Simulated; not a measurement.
# Be3Rh and its elements: formation energy from the elements in Python

Wanted for Be3Rh and its elements: a formation energy from the elements.

The COD entry's cell or inner coordinates are ideal or old and differ from later refinements, so a difference from it is no clean test against experiment.

Computed with an electronic-structure code, driven from Python. Level of theory: DFT PBEsol, plane waves, PAW.

**Experimental background.**

From “Strong-coupling superconductivity of SrIr2 and SrRh2: Phonon engineering of metallic Ir and Rh”, 2021, arxiv:2108.03692, for a bulk crystal of Rh: lattice constant a 3.803 Å.

The results are compared with them further down.

## Step 1: The system

Be3Rh P6_3/mmc: Symmetry: P6_3/mmc, No. 194, hexagonal system. Conventional cell: a = 4.809 Å, b = 4.809 Å, c = 3.743 Å, α = 90.00°, β = 90.00°, γ = 120.00°. Be (site symmetry mm2) is surrounded by 8 Be at 2.30 to 2.50 Å and 4 Rh at 2.36 to 2.41 Å. Rh (site symmetry -6m2) has 12 Be at 2.36 to 2.41 Å as nearest neighbours.

Be P6_3/mmc: Symmetry: P6_3/mmc, No. 194, hexagonal system. The conventional cell has a = 2.285 Å, b = 2.285 Å, c = 3.584 Å, α = 90.00°, β = 90.00°, γ = 120.00°. Be (site symmetry -6m2) is surrounded by 12 Be at 2.23 to 2.29 Å.

Rh Fm-3m: The structure is cubic, space group Fm-3m (No. 225). Conventional cell: a = 3.796 Å, b = 3.796 Å, c = 3.796 Å, α = 90.00°, β = 90.00°, γ = 90.00°. Around Rh (site symmetry m-3m) lie 12 Rh at 2.68 Å.

Input file be3rh_be3rh.vasp:

```text
Be3Rh
1.0
   4.80888113    0.00000000    0.00000000
  -2.40444057    4.16461322    0.00000000
   0.00000000    0.00000000    3.74336565
Be Rh
6 2
Direct
   0.16016236    0.32032472    0.25000000
   0.67967528    0.83983764    0.25000000
   0.16016236    0.83983764    0.25000000
   0.83983764    0.67967528    0.75000000
   0.32032472    0.16016236    0.75000000
   0.83983764    0.16016236    0.75000000
   0.33333333    0.66666667    0.75000000
   0.66666667    0.33333333    0.25000000
```

The script reads be3rh_be.cif:

```cif
data_Be
_cell_length_a 2.285300
_cell_length_b 2.285300
_cell_length_c 3.584200
_cell_angle_alpha 90.00000
_cell_angle_beta 90.00000
_cell_angle_gamma 120.00000
_symmetry_space_group_name_H-M 'P 1'
_symmetry_Int_Tables_number 1
loop_
_symmetry_equiv_pos_as_xyz
'x, y, z'
loop_
_atom_site_label
_atom_site_type_symbol
_atom_site_fract_x
_atom_site_fract_y
_atom_site_fract_z
Be1 Be    0.333333    0.666667    0.250000
Be2 Be    0.666667    0.333333    0.750000
```

The script reads be3rh_rh.cif:

```cif
data_Rh
_cell_length_a 2.683965
_cell_length_b 2.683965
_cell_length_c 2.683965
_cell_angle_alpha 60.00000
_cell_angle_beta 60.00000
_cell_angle_gamma 60.00000
_symmetry_space_group_name_H-M 'P 1'
_symmetry_Int_Tables_number 1
loop_
_symmetry_equiv_pos_as_xyz
'x, y, z'
loop_
_atom_site_label
_atom_site_type_symbol
_atom_site_fract_x
_atom_site_fract_y
_atom_site_fract_z
Rh1 Rh    0.000000    0.000000    0.000000
```

## Step 2: The code

be3rh_formation.py reads:

```python
'''Heat of formation of Be3Rh at zero temperature, after relaxing cells and atoms.'''

from collections import Counter
import warnings

import dft as az
from ase.io import read
import numpy as np


def run_phase(name, crystal):
    calc = (
        crystal.calculation()
        .basis(630)
        .scf(extra_bands=6)
        .functional('pbesol')
        .kpoints(spacing=0.26)
        .occupations('fermi_dirac', width=0.05)
        .stress()
    )
    calc = calc.relax(force_tolerance=0.03, max_steps=60, cell=True)
    return calc.run(threads=1)


def counts(outcome):
    return Counter(site.symbol for site in outcome.lattice.sites)

def formation_energy(outcome, mu):
    n = counts(outcome)
    return (outcome.report['energy_sigma0_ev'] - sum(k * mu[element] for element, k in n.items())) / sum(n.values())


def volume_per_atom(outcome):
    return abs(np.linalg.det(outcome.lattice.cell_ang)) / len(outcome.lattice.sites)

warnings.simplefilter('ignore', az.DeckWarning)

phases = {}
atoms = read('be3rh_be3rh.vasp', format='vasp')
be3rh = az.Crystal.from_ase(atoms)
phases['Be3Rh'] = be3rh
atoms = read('be3rh_be.cif')
be = az.Crystal.from_ase(atoms)
phases['Be'] = be
atoms = read('be3rh_rh.cif')
rh = az.Crystal.from_ase(atoms)
phases['Rh'] = rh

done = {name: run_phase(name, crystal) for name, crystal in phases.items()}

# energy of one atom in its reference phase
references = {'Be': 'Be', 'Rh': 'Rh'}
mu = {element: done[name].report['energy_sigma0_ev'] / len(done[name].lattice.sites) for element, name in references.items()}

target = done['Be3Rh']
heat = formation_energy(target, mu)
n = counts(target)
print('cell content:', dict(n), ' volume', round(volume_per_atom(target), 3), 'A^3/atom')
print('formation energy', round(heat, 4), 'eV/atom,', round(heat * sum(n.values()), 4), 'eV per cell')
print('bound against the elements' if heat < 0 else 'unbound against the elements')
```

## Step 3: What the engine is handed

The package turns the script's settings into the engine's input (first run):

```yaml
crystal:
  lattice:
    - [4.80888113, 0.0, 0.0]
    - [-2.40444057, 4.16461322, 0.0]
    - [0.0, 0.0, 3.74336565]
  atoms:
    - { symbol: Be, position: [0.16016236, 0.32032472, 0.25] }
    - { symbol: Be, position: [0.67967528, 0.83983764, 0.25] }
    - { symbol: Be, position: [0.16016236000000003, 0.83983764, 0.25] }
    - { symbol: Be, position: [0.83983764, 0.67967528, 0.75] }
    - { symbol: Be, position: [0.32032472, 0.16016236, 0.75] }
    - { symbol: Be, position: [0.83983764, 0.16016236, 0.75] }
    - { symbol: Rh, position: [0.3333333299999999, 0.66666667, 0.75] }
    - { symbol: Rh, position: [0.66666667, 0.33333333, 0.25] }
basis:
  ecutwfc: 630.0
kpoints:
  mp_grid:
    kspacing: 0.26
hamiltonian:
  xc: pbesol
scf:
  n_extra_bands: 6
  occupations:
    method: fermi_dirac
    width: 0.05
relax:
  f_tol: 0.03
  max_steps: 60
  cell: {}
output:
  stress: true
```

## Step 4: Running it

Command:

```
python be3rh_formation.py
```

What it wrote:

```text
cell content: {<Element.BE: 'Be'>: 6, <Element.RH: 'Rh'>: 2}  volume 9.247 A^3/atom
formation energy -0.4429 eV/atom, -3.543 eV per cell
bound against the elements
```

Run time: 35 s. Hardware: 1 thread of Arm Neoverse V1, shared host; peak memory 0.54 GiB.

## Step 5: What changed from run to run

The engine's inputs for the other runs:

Run 2, against run 1:

```diff
@@ -3,3 +3,3 @@
-    - [4.80888113, 0.0, 0.0]
-    - [-2.40444057, 4.16461322, 0.0]
-    - [0.0, 0.0, 3.74336565]
+    - [2.2853, 0.0, 0.0]
+    - [-1.1426499999999995, 1.9791278552685776, 0.0]
+    - [0.0, 0.0, 3.5842]
@@ -7,8 +7,2 @@
-    - { symbol: Be, position: [0.16016236, 0.32032472, 0.25] }
-    - { symbol: Be, position: [0.67967528, 0.83983764, 0.25] }
-    - { symbol: Be, position: [0.16016236000000003, 0.83983764, 0.25] }
-    - { symbol: Be, position: [0.83983764, 0.67967528, 0.75] }
-    - { symbol: Be, position: [0.32032472, 0.16016236, 0.75] }
-    - { symbol: Be, position: [0.83983764, 0.16016236, 0.75] }
-    - { symbol: Rh, position: [0.3333333299999999, 0.66666667, 0.75] }
-    - { symbol: Rh, position: [0.66666667, 0.33333333, 0.25] }
+    - { symbol: Be, position: [0.33333300000000005, 0.666667, 0.25] }
+    - { symbol: Be, position: [0.6666670000000001, 0.333333, 0.7500000000000001] }
```

Run 3, against run 1:

```diff
@@ -3,3 +3,3 @@
-    - [4.80888113, 0.0, 0.0]
-    - [-2.40444057, 4.16461322, 0.0]
-    - [0.0, 0.0, 3.74336565]
+    - [2.683965, 0.0, 0.0]
+    - [1.3419825000000003, 2.324381872868301, 0.0]
+    - [1.3419825000000003, 0.7747939576227671, 2.191448245829684]
@@ -7,8 +7 @@
-    - { symbol: Be, position: [0.16016236, 0.32032472, 0.25] }
-    - { symbol: Be, position: [0.67967528, 0.83983764, 0.25] }
-    - { symbol: Be, position: [0.16016236000000003, 0.83983764, 0.25] }
-    - { symbol: Be, position: [0.83983764, 0.67967528, 0.75] }
-    - { symbol: Be, position: [0.32032472, 0.16016236, 0.75] }
-    - { symbol: Be, position: [0.83983764, 0.16016236, 0.75] }
-    - { symbol: Rh, position: [0.3333333299999999, 0.66666667, 0.75] }
-    - { symbol: Rh, position: [0.66666667, 0.33333333, 0.25] }
+    - { symbol: Rh, position: [0.0, 0.0, 0.0] }
```

## Step 6: Run by run

The 3 runs, in the order started:

| run | system | space group at the end | energy (eV/atom) | from the elements (meV/atom) | final volume (Å³/atom) | SCF cycles in all | CPU time (s) |
| --- | --- | --- | --- | --- | --- | --- | --- |
| 1 | Be3Rh (8 atoms) | P6_3/mmc | -1652.8924 | -442.9 | 9.25 | 25 | 23 |
| 2 | Be (2 atoms) | P6_3/mmc | -90.3486 | 0.0 | 7.85 | 19 | 5 |
| 3 | Rh (1 atom) | Fm-3m | -6338.7523 | 0.0 | 13.49 | 20 | 5.8 |

Energies are extrapolated to zero smearing width, as in the script. Totals carry meaning only in balanced differences at one level of theory.

## Step 7: Path of the relaxation of run 1

The steps of the relaxation:

```
step  energy from step 1 (eV/cell)  largest force component (eV/Å)  pressure (GPa)  volume (Å³)
   1                        0.0000                          0.0674           -2.45        74.97
   2                       -0.0085                          0.0037           -0.13        74.03
   3                       -0.0086                          0.0006            0.00        73.97
   4                       -0.0086                          0.0006            0.00        73.97
```

Step 1 is the start. Step 4 repeats the geometry before it on a plane-wave basis chosen anew for that cell, so its energy need not be comparable with the rows above.

|  | before | after | change |
| --- | --- | --- | --- |
| a (Å) | 4.809 | 4.786 | -0.5 % |
| b (Å) | 4.809 | 4.786 | -0.5 % |
| c (Å) | 3.743 | 3.729 | -0.4 % |
| volume (Å³/atom) | 9.37 | 9.25 | -1.3 % |
| shortest distance (Å) | 2.298 | 2.291 | -0.3 % |
| space group (0.01 Å) | P6_3/mmc | P6_3/mmc | same |

The run keeps the 24 symmetry operations of the start, so it could not have lowered the symmetry.

## Step 8: How the relaxation of run 3 went

Relaxation path:

```
step  energy from step 1 (eV/cell)  largest force component (eV/Å)  pressure (GPa)  volume (Å³)
   1                        0.0000                          0.0000           -3.76        13.67
   2                       -0.0006                          0.0000            3.36        13.35
   3                       -0.0021                          0.0000           -0.09        13.50
   4                       -0.0021                          0.0000            0.00        13.49
   5                       -0.0021                          0.0000            0.00        13.49
```

Step 1 is the start. Step 5 repeats the geometry before it on a plane-wave basis chosen anew for that cell, so its energy need not be comparable with the rows above.

Lengths and angles in the start's conventional setting:

|  | before | after | change |
| --- | --- | --- | --- |
| a (Å) | 3.796 | 3.779 | -0.4 % |
| b (Å) | 3.796 | 3.779 | -0.4 % |
| c (Å) | 3.796 | 3.779 | -0.4 % |
| volume (Å³/atom) | 13.67 | 13.49 | -1.3 % |
| shortest distance (Å) | 2.684 | 2.672 | -0.4 % |
| space group (0.01 Å) | Fm-3m | Fm-3m | same |

The run keeps the 48 symmetry operations of the start, so it could not have lowered the symmetry.

## Step 9: Results

| quantity | value |
| --- | --- |
| runs compared | 3 |
| energy of Be3Rh (run 1) from the elements | -443 meV/atom |

**Reading.** Be3Rh lies 443 meV/atom below its elements, which says nothing yet of competing compounds. In run 1, the volume shrank by 1.3 % over 2 moves, and the space group stayed P6_3/mmc. Measured lattice constant a of Rh: 3.803 Å (quoted in “Strong-coupling superconductivity of SrIr2 and SrRh2: Phonon engineering of metallic Ir and Rh”, 2021, arxiv:2108.03692). This calculation gives 3.779 Å (-0.6 %). That is the cell relaxed with PBEsol, without thermal expansion or zero-point motion. In run 3, the volume shrank by 1.3 % over 3 moves, and the space group stayed Fm-3m. Notes:
- Spin is left out of this run.
- For the metals among these cells the mesh is coarse, so their volumes and pressures are rough.
- The compound is the structure given, not necessarily its lowest; energies are at zero temperature, with no correction for gases. A semilocal functional's error on such energies is often 0.05 to 0.1 eV an atom, and 0.1 to 0.3 eV against gases such as O2 or F2.
